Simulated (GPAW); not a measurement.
# Si2Ru (Fm-3m) in GPAW: equation of state with r2SCAN

Aim: the equation of state of Si2Ru with r2SCAN.

All numbers are computed with GPAW 26.7.0; they aren't measurements. Logs are shortened: lines on timing, memory, paths and dates and some standing lists are left out, and cuts for length are marked. The log counts tension as positive stress, the text compression.

## Step 1: Starting point

It takes space group Fm-3m (No. 225, cubic). Conventional cell: a = 5.683 Å, b = 5.683 Å, c = 5.683 Å, α = 90.00°, β = 90.00°, γ = 90.00°. Around Ru (site symmetry m-3m) lie 8 Si at 2.46 Å. Si (site symmetry -43m) is surrounded by 4 Ru at 2.46 Å.

The cell comes from a database or a generator and needn't be the stable form of this composition.

## Step 2: Equation of state, r2SCAN

File run.py:

```python
from ase import Atoms
from ase.eos import EquationOfState
from ase.io import Trajectory
from ase.units import GPa
from gpaw import GPAW, PW

atoms = Atoms(['Ru', 'Si', 'Si'],
              cell=[[0.0, 2.841294, 2.841294],
                    [2.841294, 0.0, 2.841294],
                    [2.841294, 2.841294, 0.0]],
              scaled_positions=[[0.0, 0.0, 0.0],
                                [0.75, 0.75, 0.75],
                                [0.25, 0.25, 0.25]],
              pbc=True)

traj = Trajectory('eos.traj', 'w')
volumes, energies = [], []
for x in [0.94, 0.96, 0.98, 1.0, 1.02, 1.04, 1.06]:
    a = atoms.copy()
    a.set_cell(atoms.cell * x**(1 / 3), scale_atoms=True)
    calc = GPAW(mode=PW(600),
                xc='MGGA_X_R2SCAN+MGGA_C_R2SCAN',
                kpts={'size': (8, 8, 8), 'gamma': True},
                occupations={'name': 'fermi-dirac', 'width': 0.05},
                nbands=24,
                convergence={'density': 1e-05, 'energy': 1e-05},
                maxiter=150,
                txt=f'eos-{x:.2f}.txt')
    a.calc = calc
    energies.append(a.get_potential_energy(force_consistent=True))
    volumes.append(a.get_volume())
    p = -a.get_stress()[:3].mean() / GPa
    calc.write(f'eos-{x:.2f}.gpw')
    traj.write(a)
    print(f'{x:.2f} {volumes[-1]:10.4f} A^3 {energies[-1]:14.6f} eV {p:9.3f} GPa', flush=True)

v0, e0, B = EquationOfState(volumes, energies, eos='birchmurnaghan').fit()
print(f'V0 = {v0:.4f} A^3, E0 = {e0:.6f} eV, B0 = {B / GPa:.2f} GPa')
```

Potentials or basis: GPAW PAW data sets (gpaw-data 1.2.1), pw.

Started as:

```console
> OMP_NUM_THREADS=1 python run.py
```

Log:

```text
__  _  _
 | _ |_)|_||  |
 |__||  | ||/\| - 26.7.0

Input parameters:
  mode=PW(ecut=600.0),
  convergence={'density': 1e-05, 'energy': 1e-05},
  kpts=MonkhorstPack(size=(8, 8, 8), gamma=True),
  maxiter=150,
  nbands=24,
  occupations=Occupations(name='fermi-dirac', width=0.05),
  xc=XC(name='MGGA_X_R2SCAN+MGGA_C_R2SCAN')

Diagonalizing LCAO Hamiltonian
Converting LCAO to pw mode

                    Si

           Si

       Ru

Atoms  # Å, Bohr magnetons
|   | symbol |        x |        y |        z |    initial magnetic moments |
|---|--------|----------|----------|----------|-----------------------------|
| 0 |     Ru | 0.000000 | 0.000000 | 0.000000 | ( 0.0000,  0.0000,  0.0000) |
| 1 |     Si | 4.174938 | 4.174938 | 4.174938 | ( 0.0000,  0.0000,  0.0000) |
| 2 |     Si | 1.391646 | 1.391646 | 1.391646 | ( 0.0000,  0.0000,  0.0000) |

Unit cell  # Å
| periodic |        x |        y |        z |  lengths |    angles |
|----------|----------|----------|----------|----------|-----------|
|      yes | 0.000000 | 2.783292 | 2.783292 | 3.936169 | 60.000000 |
|      yes | 2.783292 | 0.000000 | 2.783292 | 3.936169 | 60.000000 |
|      yes | 2.783292 | 2.783292 | 0.000000 | 3.936169 | 60.000000 |

Number of symmetries: 48
Symmetry operations  # r_c * U_cc + t_c -> r_c
|    | kind |            matrix            |
|----|------|------------------------------|
|  0 |  σ   |  1, 0, 0,  1, 0,-1,  1,-1, 0 |
|  1 |  C2  |  1, 0, 0,  1,-1, 0,  1, 0,-1 |
|  2 |  E   |  1, 0, 0,  0, 1, 0,  0, 0, 1 |
|  3 |  σ   |  1, 0, 0,  0, 0, 1,  0, 1, 0 |
|  4 |  C4  |  1, 0,-1,  1, 0, 0,  1,-1, 0 |
|  5 |  S6  |  1, 0,-1,  1,-1, 0,  1, 0, 0 |
|  6 |  σ   |  1, 0,-1,  0, 1,-1,  0, 0,-1 |
|  7 |  C3  |  1, 0,-1,  0, 0,-1,  0, 1,-1 |
|  8 |  S6  |  1,-1, 0,  1, 0, 0,  1, 0,-1 |
|  9 |  C4  |  1,-1, 0,  1, 0,-1,  1, 0, 0 |
| 10 |  C3  |  1,-1, 0,  0,-1, 1,  0,-1, 0 |
| 11 |  σ   |  1,-1, 0,  0,-1, 0,  0,-1, 1 |
| 12 |  σ   |  0, 1, 0,  1, 0, 0,  0, 0, 1 |
| 13 |  C4  |  0, 1, 0,  0, 1,-1, -1, 1, 0 |
| 14 |  C3  |  0, 1, 0,  0, 0, 1,  1, 0, 0 |
| 15 |  S6  |  0, 1, 0, -1, 1, 0,  0, 1,-1 |
| 16 |  C2  |  0, 1,-1,  1, 0,-1,  0, 0,-1 |
| 17 |  σ   |  0, 1,-1,  0, 1, 0, -1, 1, 0 |
| 18 |  S4  |  0, 1,-1,  0, 0,-1,  1, 0,-1 |
| 19 |  C4  |  0, 1,-1, -1, 1, 0,  0, 1, 0 |
| 20 |  C3  |  0, 0, 1,  1, 0, 0,  0, 1, 0 |
| 21 |  σ   |  0, 0, 1,  0, 1, 0,  1, 0, 0 |
| 22 |  S6  |  0, 0, 1,  0,-1, 1, -1, 0, 1 |
| 23 |  C4  |  0, 0, 1, -1, 0, 1,  0,-1, 1 |
| 24 |  S4  |  0, 0,-1,  1, 0,-1,  0, 1,-1 |
| 25 |  C3  |  0, 0,-1,  0, 1,-1,  1, 0,-1 |
| 26 |  C2  |  0, 0,-1,  0,-1, 0, -1, 0, 0 |
| 27 |  S6  |  0, 0,-1, -1, 0, 0,  0,-1, 0 |
| 28 |  S4  |  0,-1, 1,  1,-1, 0,  0,-1, 0 |
| 29 |  C4  |  0,-1, 1,  0, 0, 1, -1, 0, 1 |
| 30 |  C2  |  0,-1, 1,  0,-1, 0,  1,-1, 0 |
| 31 |  σ   |  0,-1, 1, -1, 0, 1,  0, 0, 1 |
| 32 |  C3  |  0,-1, 0,  1,-1, 0,  0,-1, 1 |
| 33 |  S6  |  0,-1, 0,  0, 0,-1, -1, 0, 0 |
| 34 |  S4  |  0,-1, 0,  0,-1, 1,  1,-1, 0 |
| 35 |  C2  |  0,-1, 0, -1, 0, 0,  0, 0,-1 |
| 36 |  C2  | -1, 1, 0,  0, 1, 0,  0, 1,-1 |
| 37 |  S6  | -1, 1, 0,  0, 1,-1,  0, 1, 0 |
| 38 |  S4  | -1, 1, 0, -1, 0, 1, -1, 0, 0 |
| 39 |  C3  | -1, 1, 0, -1, 0, 0, -1, 0, 1 |
| 40 |  S6  | -1, 0, 1,  0, 0, 1,  0,-1, 1 |
| 41 |  C2  | -1, 0, 1,  0,-1, 1,  0, 0, 1 |
| 42 |  C3  | -1, 0, 1, -1, 1, 0, -1, 0, 0 |
| 43 |  S4  | -1, 0, 1, -1, 0, 0, -1, 1, 0 |
| 44 |  C2  | -1, 0, 0,  0, 0,-1,  0,-1, 0 |
| 45 |  i   | -1, 0, 0,  0,-1, 0,  0, 0,-1 |
| 46 |  σ   | -1, 0, 0, -1, 1, 0, -1, 0, 1 |
| 47 |  C2  | -1, 0, 0, -1, 0, 1, -1, 1, 0 |

BZ-sampling:
  Number of BZ points: 512
  Number of IBZ points: 29

  Monkhorst-Pack size: [8, 8, 8]
  Monkhorst-Pack shift: [0.0625, 0.0625, 0.0625]

K-points  # in reciprocal-cell coordinates
|     |                                coordinates |     weight |
|-----|--------------------------------------------|------------|
|   0 | (  0.00000000,   0.00000000,   0.00000000) | 0.00195312 |
|   1 | (  0.12500000,   0.12500000,   0.00000000) | 0.01171875 |
|   2 | (  0.12500000,   0.12500000,   0.12500000) | 0.01562500 |
|   3 | (  0.25000000,   0.12500000,   0.12500000) | 0.02343750 |
|   4 | (  0.25000000,   0.25000000,   0.00000000) | 0.01171875 |
|   5 | (  0.25000000,   0.25000000,   0.12500000) | 0.04687500 |
|   6 | (  0.25000000,   0.25000000,   0.25000000) | 0.01562500 |
|   7 | (  0.37500000,   0.25000000,  -0.37500000) | 0.04687500 |
|   8 | (  0.37500000,   0.25000000,   0.12500000) | 0.04687500 |
|   9 | (  0.37500000,   0.25000000,   0.25000000) | 0.04687500 |
| ... |                                            |            |
|  28 | (  0.50000000,   0.50000000,   0.50000000) | 0.00781250 |

Plane wave coefficients: 1459
Cutoff: 600.0 eV

Spin-components: 1 (collinear spins)
Bands:           24
Projectors:      16
Spin-degeneracy: 2
Datatype:        complex128

Parallelization:
  kpt:    1
  domain: 1
  band:   1

Density:
  Valence electrons: 24.0
  Components: 1
  Grid points: [24 24 24]
  Charge: 0.0  # |e|

Potential:
  Grid points: [24 24 24]

species:
  Ru:
    name:    Ruthenium
    Z:       44.0
    valence: 16
    core:    28
    charge:  0.0  # [|e|]
    compensation charges:
      type: gauss
      rc: 0.39  # [Å]
      lmax: 2
    cutoffs:
      filter: 2.16  # [Å]
      core: 1.30  # [Å]
    projectors
    | kind |    occ | energy [eV] | rcut [Å] |
    |------|--------|-------------|----------|
    |   4s |  2.000 |     -76.316 |    1.281 |
    |   5s |  1.000 |      -4.236 |    1.281 |
    |   4p |  6.000 |     -46.423 |    1.286 |
    |   5p |  0.000 |      -0.913 |    1.286 |
    |   4d |  7.000 |      -5.203 |    1.254 |
    |    d |        |      22.008 |    1.254 |

    Using partial waves for Ru as LCAO basis

  Si:
    name:    Silicon
    Z:       14.0
    valence: 4
    core:    10
    charge:  0.0  # [|e|]
    compensation charges:
      type: gauss
      rc: 0.33  # [Å]
      lmax: 2
    cutoffs:
      filter: 1.86  # [Å]
      core: 2.06  # [Å]
    projectors
    | kind |    occ | energy [eV] | rcut [Å] |
    |------|--------|-------------|----------|
    |   3s |  2.000 |     -10.812 |    1.058 |
    |   3p |  2.000 |      -4.081 |    1.058 |
    |    s |        |      16.399 |    1.058 |
    |    p |        |      23.130 |    1.058 |
    |    d |        |       0.000 |    1.058 |

    Using partial waves for Si as LCAO basis

Reference energy: -139017.813483  # eV

eigensolver:
  PPCG
  Converge bands: occupied
  niter=2

density mixing:
  MSR1-Mixer
  Pratt-step length: 0.05
  Maximum mixing coefficient: 0.75
  Old densities: 10
  SVD Regularization: 0.005
  Good broyden scale: 1.0
  Trust region scale: 1.0
  Backstep threshold: 4.0
  History deletion threshold: 6.0
  Fourier metric: weight=20.0, sigma=0.015

occupation numbers:
  Fermi-Dirac:
    width: 0.0500  # eV

poisson solver:
  ecut: 4800.0  # eV

xc functional:
  name: MGGA_X_R2SCAN+MGGA_C_R2SCAN with 2 nearest neighbor stencil

convergence criteria:
[... 6 lines left out ...]
|iter     | |      energy | eigst |  dens |
|---------|-|-------------|-------|-------|
|iter:   1| |  -44.766956 | +0.52 |       |
|iter:   2| |  -39.642551 | -1.50 | -1.08 |
|iter:   3| |  -39.495400 | -2.13 | -1.12 |
|iter:   4| |  -39.499713 | -2.74 | -1.41 |
|iter:   5| |  -39.497133 | -3.22 | -1.85 |
|iter:   6| |  -39.497808 | -4.49 | -2.59 |
|iter:   7| |  -39.497910 | -5.41 | -3.00 |
|iter:   8| |  -39.497915c| -6.92 | -3.83 |
|iter:   9| |  -39.497915c| -7.84c| -4.49 |
|iter:  10| |  -39.497916c| -8.53c| -5.34c|

Converged in 10 steps
Energy contributions relative to reference atoms: (reference = -139017.813483)

Energy contributions:
  Kinetic:           9.759129
  Coulomb:          -7.785519
  Zero:             -0.309881
  External:          0.000000
  Xc:              -41.154094
  Entropy:          -0.015102
  Spinorbit:         0.000000
  ----------------------------
  Free energy:     -39.505466
  Extrapolated:    -39.497916

dipole moment: (-19.375948, -19.375948, -19.375948)  # |e|*Ang

Fermi level: 10.035
Eigenvalues  # (at kpt = [0.000, 0.000, 0.000])
| band index |      eig [eV] | occ [0-2] |
|------------|---------------|-----------|
|          0 |       -64.344 |     2.000 |
|        ... |               |           |
|          3 |       -33.718 |     2.000 |
|          4 |        -3.130 |     2.000 |
|          5 |         4.418 |     2.000 |
|          6 |         4.418 |     2.000 |
|          7 |         4.418 |     2.000 |
|          8 |         7.445 |     2.000 |
[... 8 lines left out ...]
|         17 |        15.908 |     0.000 |
|         18 |        15.908 |     0.000 |
|        ... |               |           |
|         23 |        26.988 |     0.000 |

No gap
No difference between direct/indirect transitions

Stress tensor  # eV/Ang^3
|         x |         y |         z |
|-----------|-----------|-----------|
| -0.053631 | -0.000000 | -0.000000 |
| -0.000000 | -0.053631 |  0.000000 |
| -0.000000 |  0.000000 | -0.053631 |

# Writing to eos-0.94.gpw (mode='')
```

Wall time 7.1 min (1 thread of Arm Neoverse V2, shared host); peak memory 0.86 GiB.

What came out:

```yaml
Equilibrium_volume: "15.04 Å³/atom (rough: see the caveat)"
Bulk_modulus: 178 GPa (rough)
```

Energy against volume, from the lowest point:
```tsv
volume (Å³/atom)	energy (meV/atom)
14.374	17.34
14.680	4.87
14.986	0.00
15.292	2.17
15.598	10.90
15.903	25.43
16.209	45.06
```

Caveat: the PAW data sets were made with another functional, which shifts forces and pressure a little.
